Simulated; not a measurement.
# CoNH2 (singlet): wave-function methods side by side at a displaced geometry (v1), def2-SVP

Aim: climb from Hartree-Fock through coupled cluster for CoNH2 (singlet) at one geometry and basis, and see what each rung misses.

Computed with an electronic-structure code, Gaussian basis. Level: def2-SVP, core rule «outside noble gas», up to 10 orbitals frozen.

To be run: UHF; CCSD(T) on RHF; CCSD(T) on UHF; CISD; CCSDT(Q) on RHF.

13 further runs of the same task are left out: 3 that didn't finish, 10 set aside as unsound or not needed. Runs told in other sessions of the task aren't counted.

**1. The geometry**

The geometry is a PBE0/def2-TZVP stationary point (not a proven minimum) with its atoms shifted at random (size 0.040 Å).

4 atoms, charge 0, spin multiplicity 1.

Atoms are counted from 1 here; the program's logs count them from 0.

Bond lengths: Co1–N2 1.713 Å, N2–H3 1.086 Å, N2–H4 1.024 Å. Angles: Co1–N2–H3 124.2°, Co1–N2–H4 125.6°, H3–N2–H4 110.2°.

Geometry (Å):

```
atom     x (Å)     y (Å)     z (Å)
 Co1   0.00027   0.00270   0.38235
  N2  -0.00056  -0.01344  -1.33041
  H3   0.04740   0.87847  -1.94887
  H4  -0.05538  -0.84955  -1.91907
```

In the tables R marks a restricted determinant and U an unrestricted one; energies count from the table's Hartree-Fock row.

**2. UHF**

in.yaml reads:

```yaml
crystal:
  periodic: [false, false, false]
  atoms:
    - {symbol: Co, position_ang: [0.000270, 0.002700, 0.382352]}
    - {symbol: N, position_ang: [-0.000563, -0.013442, -1.330405]}
    - {symbol: H, position_ang: [0.047401, 0.878472, -1.948869]}
    - {symbol: H, position_ang: [-0.055376, -0.849551, -1.919067]}
basis:
  gaussian: {orbitals: def2-SVP}
magnetization: {spin_polarized: true, initial_magnetization: 0}
hamiltonian: {xc: hf}
output: {orbitals: {seedname: orbitals}}
```

Started as:

```console
$ dft run in.yaml --threads 1 --pin off --events-out ev --progress --plain --max-ram 2393MiB
```

What it wrote, shortened:

```text
Functional definition: HF
  name "HF"
  cite "Fock, Z. Phys. 61, 126 (1930) doi:10.1007/BF01340294"
  parent pbe
[...]
579 factors; integrals over basis functions are off by at most 1.1e-3 eV
[...]
mean field -39094.09923458 eV, -1436.6816479385 hartree, gradient 7.8e-6 eV, S^2 1.942944; 11 other end points of the search recorded, 0 dependent functions left out
reference -39094.09923458 eV, -1436.6816479385 hartree; 18, 18 occupied and 37, 37 virtual orbitals, 579 factors
Total energy: -39094.09923458 eV, -1436.6816479385 hartree
```

Run time: 18 s. Hardware: 1 thread of Arm Neoverse N1, shared host.

From the report: ⟨S²⟩ of the determinant 1.943 (pure singlet: 0.00). The determinant of HF (⟨S²⟩ 1.94) is far from a pure spin state, so its energy mixes those of several spin states; that is harmless only where they are near-degenerate.

The unrestricted solution breaks the spin symmetry, so the restricted determinant is unstable here.

**3. CCSD(T) on RHF**

Changes to in.yaml since step 2:

```diff
@@ -9,4 +9,3 @@
   gaussian: {orbitals: def2-SVP}
-magnetization: {spin_polarized: true, initial_magnetization: 0}
-hamiltonian: {xc: hf}
-output: {orbitals: {seedname: orbitals}}
+magnetization: {spin_polarized: false}
+correlation: {method: ccsd_t, electrons: outside_noble_gas}
```

Launched as before.

What it wrote, shortened:

```text
Functional definition: HF
  name "HF"
  cite "Fock, Z. Phys. 61, 126 (1930) doi:10.1007/BF01340294"
  parent pbe
[...]
579 factors; integrals over basis functions are off by at most 1.1e-3 eV
[...]
mean field -39090.78665846 eV, -1436.5599130115 hartree, gradient 2.7e-9 eV, S^2 0.000000; 17 other end points of the search recorded, 0 dependent functions left out; unrestricted orbitals would lower it
[...]
determinant -39090.78665846 eV, -1436.5599130115 hartree, with singles and doubles -39102.46381250 eV, -1436.9890405073 hartree
determinant -39090.78041350 eV, -1436.5596835137 hartree, with singles and doubles -39102.44847657 eV, -1436.9884769224 hartree
determinant -39090.69683115 eV, -1436.5566119189 hartree, with singles and doubles -39102.98332391 eV, -1437.0081321997 hartree
determinant -39089.84497080 eV, -1436.5253066283 hartree, with singles and doubles -39101.55520036 eV, -1436.9556496274 hartree
determinant -39090.78665846 eV, -1436.5599130115 hartree, with singles and doubles -39102.47465896 eV, -1436.9894391076 hartree
determinant -39090.78041350 eV, -1436.5596835137 hartree, with singles and doubles -39102.51320891 eV, -1436.9908557922 hartree
determinant -39090.69683115 eV, -1436.5566119189 hartree, with singles and doubles -39103.04991138 eV, -1437.0105792439 hartree
[...]
unrestricted determinant -39094.09923458 eV, -1436.6816479384 hartree, S^2 1.9429
10 core orbitals not correlated: weight in the atoms' cores, before any rotation towards them, 0.999 or more for the frozen orbitals, at most 0.000 for the correlated occupied ones
reference -39090.69683115 eV, -1436.5566119189 hartree; 8, 8 occupied and 37, 37 virtual orbitals, 579 factors
second order -11.83716926 eV of doubles, -0.00000000 eV of singles
cycle   1  -12.35308302 eV  change   -2.8e-6 eV  update   8.9e-6
perturbative correction -0.81089979 eV, -0.0298000177 hartree
Total energy: -39103.86081397 eV, -1437.0403793645 hartree
```

Run time: 69 s. Hardware: 1 thread of Arm Neoverse N1, shared host.

From the report: correlation -13.1640 eV; T1 0.098; largest double amplitude 0.22.

**4. CCSD(T) on UHF**

Changes to in.yaml since step 3:

```diff
@@ -9,3 +9,3 @@
   gaussian: {orbitals: def2-SVP}
-magnetization: {spin_polarized: false}
+magnetization: {spin_polarized: true, initial_magnetization: 0}
 correlation: {method: ccsd_t, electrons: outside_noble_gas}
```

Launched as before.

What it wrote, shortened:

```text
Functional definition: HF
  name "HF"
  cite "Fock, Z. Phys. 61, 126 (1930) doi:10.1007/BF01340294"
  parent pbe
[...]
579 factors; integrals over basis functions are off by at most 1.1e-3 eV
[...]
mean field -39094.09923458 eV, -1436.6816479385 hartree, gradient 3.2e-6 eV, S^2 1.942944; 25 other end points of the search recorded, 0 dependent functions left out
determinant -39094.09923458 eV, -1436.6816479385 hartree, with singles and doubles -39104.40163959 eV, -1437.0602543395 hartree
determinant -39093.50621197 eV, -1436.6598547596 hartree, with singles and doubles -39103.23399294 eV, -1437.0173441166 hartree
determinant -39093.37209980 eV, -1436.6549262282 hartree, with singles and doubles -39103.51884438 eV, -1437.0278122139 hartree
determinant -39093.11660601 eV, -1436.6455370049 hartree, with singles and doubles -39103.47087290 eV, -1437.0260492946 hartree
[...]
determinant -39090.78665846 eV, -1436.5599130115 hartree, with singles and doubles -39102.46375631 eV, -1436.9890384426 hartree
determinant -39090.69683115 eV, -1436.5566119189 hartree, with singles and doubles -39102.98515995 eV, -1437.0081996728 hartree
10 core orbitals not correlated: weight in the atoms' cores, before any rotation towards them, 0.999 or more for the frozen orbitals, at most 0.000 for the correlated occupied ones
reference -39094.09923458 eV, -1436.6816479385 hartree; 8, 8 occupied and 37, 37 virtual orbitals, 579 factors
second order -9.26804071 eV of doubles, -0.00000000 eV of singles
cycle   1  -10.31942502 eV  change   -1.7e-2 eV  update   1.6e-2
[...]
cycle  30  -10.53277289 eV  change    8.8e-6 eV  update   5.5e-6
perturbative correction -0.59584779 eV, -0.0218970026 hartree
WARN: the results are in doubt because among natural orbitals the method converges to other amplitudes
Total energy: -39105.22785526 eV, -1437.0906172055 hartree
In doubt: among natural orbitals the method converges to other amplitudes
```

Run time: 2.1 min. Hardware: 1 thread of Arm Neoverse N1, shared host.

From the report: ⟨S²⟩ of the determinant 1.943 (pure singlet: 0.00); correlation -11.1286 eV; T1 0.076; largest double amplitude 0.23. The determinant of CCSD(T) (⟨S²⟩ 1.94) is far from a pure spin state, so its energy mixes those of several spin states; high orders of coupled cluster remove much of that, low ones don't. The program marks this result as in doubt; its last lines say why.

**5. CISD**

Changes to in.yaml since step 4:

```diff
@@ -9,3 +9,2 @@
   gaussian: {orbitals: def2-SVP}
-magnetization: {spin_polarized: true, initial_magnetization: 0}
-correlation: {method: ccsd_t, electrons: outside_noble_gas}
+correlation: {active_space: {ras: {orbitals: [8, 0, 37], electrons: 16, max_holes: 2, max_particles: 2}, fixed_orbitals: true}}
```

Launched as before.

What it wrote, shortened:

```text
Functional definition: HF
  name "HF"
  cite "Fock, Z. Phys. 61, 126 (1930) doi:10.1007/BF01340294"
  parent pbe
[...]
579 factors; integrals over basis functions are off by at most 1.1e-3 eV
[...]
mean field -39090.78665846 eV, -1436.5599130115 hartree, gradient 2.7e-9 eV, S^2 0.000000; 16 other end points of the search recorded, 0 dependent functions left out
reference -39090.78665846 eV, -1436.5599130115 hartree; 18, 18 occupied and 37, 37 virtual orbitals, 579 factors
state -39101.18297963 eV, -1436.9419707676 hartree
Total energy: -39101.18297963 eV, -1436.9419707676 hartree
```

Wall time 19 s (1 thread of Arm Neoverse N1, shared host).

From the report: 125,505 determinants.

**6. CCSDT(Q) on RHF**

Changes to in.yaml since step 5:

```diff
@@ -9,2 +9,3 @@
   gaussian: {orbitals: def2-SVP}
-correlation: {active_space: {ras: {orbitals: [8, 0, 37], electrons: 16, max_holes: 2, max_particles: 2}, fixed_orbitals: true}}
+magnetization: {spin_polarized: false}
+correlation: {method: ccsdt_q, electrons: outside_noble_gas}
```

The command is unchanged.

What it wrote, shortened:

```text
Functional definition: HF
  name "HF"
  cite "Fock, Z. Phys. 61, 126 (1930) doi:10.1007/BF01340294"
  parent pbe
[...]
1036 factors; integrals over basis functions are off by at most 2.1e-7 eV
[...]
mean field -39090.78681650 eV, -1436.5599188193 hartree, gradient 2.9e-9 eV, S^2 0.000000; 17 other end points of the search recorded, 0 dependent functions left out; unrestricted orbitals would lower it
[...]
determinant -39090.78681650 eV, -1436.5599188193 hartree, with singles and doubles -39102.46400989 eV, -1436.9890477613 hartree
determinant -39090.78057347 eV, -1436.5596893921 hartree, with singles and doubles -39102.44867427 eV, -1436.9884841876 hartree
determinant -39090.69700267 eV, -1436.5566182221 hartree, with singles and doubles -39102.98352476 eV, -1437.0081395807 hartree
[...]
determinant -39090.78681650 eV, -1436.5599188193 hartree, with singles and doubles -39102.47495538 eV, -1436.9894500006 hartree
determinant -39090.78057347 eV, -1436.5596893921 hartree, with singles and doubles -39102.51339788 eV, -1436.9908627366 hartree
determinant -39090.69700267 eV, -1436.5566182221 hartree, with singles and doubles -39103.05011499 eV, -1437.0105867265 hartree
[...]
unrestricted determinant -39094.09940851 eV, -1436.6816543303 hartree, S^2 1.9429
10 core orbitals not correlated: weight in the atoms' cores, before any rotation towards them, 0.999 or more for the frozen orbitals, at most 0.000 for the correlated occupied ones
reference -39090.69700267 eV, -1436.5566182221 hartree; 8, 8 occupied and 37, 37 virtual orbitals, 1036 factors
second order -11.83723343 eV of doubles, -0.00000000 eV of singles
cycle   1  -11.11903922 eV  change    7.2e-1 eV  update   1.8e-1
[...]
cycle   6  -13.17813929 eV  change   -1.9e-6 eV  update   1.5e-6
perturbative correction -0.25544519 eV, -0.0093874375 hartree
Total energy: -39104.13058715 eV, -1437.0502933461 hartree
```

Wall time 6.5 min (1 thread of Arm Neoverse N1, shared host); peak memory 0.99 GiB.

From the report: correlation -13.4336 eV; T1 0.105; largest double amplitude 0.33.

**7. Misses and costs**

No level here is safe as a reference; RCCSDT(Q) serves as a yardstick only. Rows without a time are mean-field rows or come out of runs for another level: lower rungs of the coupled-cluster runs, or the Hartree-Fock search.

Differences are taken before rounding.

```csv
method,energy from the lowest RHF (kJ/mol),from RCCSDT(Q) (kJ/mol),time
RHF,0.0,+1287.5,
UHF,-319.6,+967.9,
RMP2,-1133.4,+154.0,
UMP2,-1213.8,+73.6,
CISD,-1003.1,+284.4,19 s
RCCSD,-1183.2,+104.3,
UCCSD,-1335.9,-48.4,
RCCSD(T),-1261.5,+26.0,69 s
UCCSD(T),-1393.4,-105.9,2.1 min
RCCSDT,-1262.8,+24.6,
RCCSDT(Q),-1287.5,0,6.5 min
```

The RHF row is the lowest such solution found; the determinant under the restricted MP2 and coupled-cluster rows lies 0.09 eV higher.

The program flags UCCSD(T) as in doubt (see the logs), so read those rows with care; the flags are other amplitudes.

**8. What came out**

| quantity | value |
| --- | --- |
| RCCSDT(Q) from the RHF energy | -13.3439 eV |
| RMP2 from RCCSDT(Q) | +154.0 kJ/mol |
| UMP2 from RCCSDT(Q) | +73.6 kJ/mol |
| RCCSD from RCCSDT(Q) | +104.3 kJ/mol |
| RCCSD(T) from RCCSDT(Q) | +26.0 kJ/mol |
| UCCSD(T) from RCCSDT(Q) | -105.9 kJ/mol |
| T1 diagnostic | 0.098 |

In words: RCCSD(T) misses by +26.0 kJ/mol, 2.0 % of the correlation energy. CCSD(T) misses by +26.0 kJ/mol on the restricted determinant and by -105.9 kJ/mol on the unrestricted one; the two need not hold the same state or core. Coupled cluster took another determinant than the lowest Hartree-Fock one. Warnings: restricted reference is unstable; spin contamination; coupled cluster took another determinant than the lowest; large T1 diagnostic.

The restricted and unrestricted ladders end 1.37 eV apart at CCSD(T), which points to two states or an unsound top rung; rows of one don't measure the error of the other.
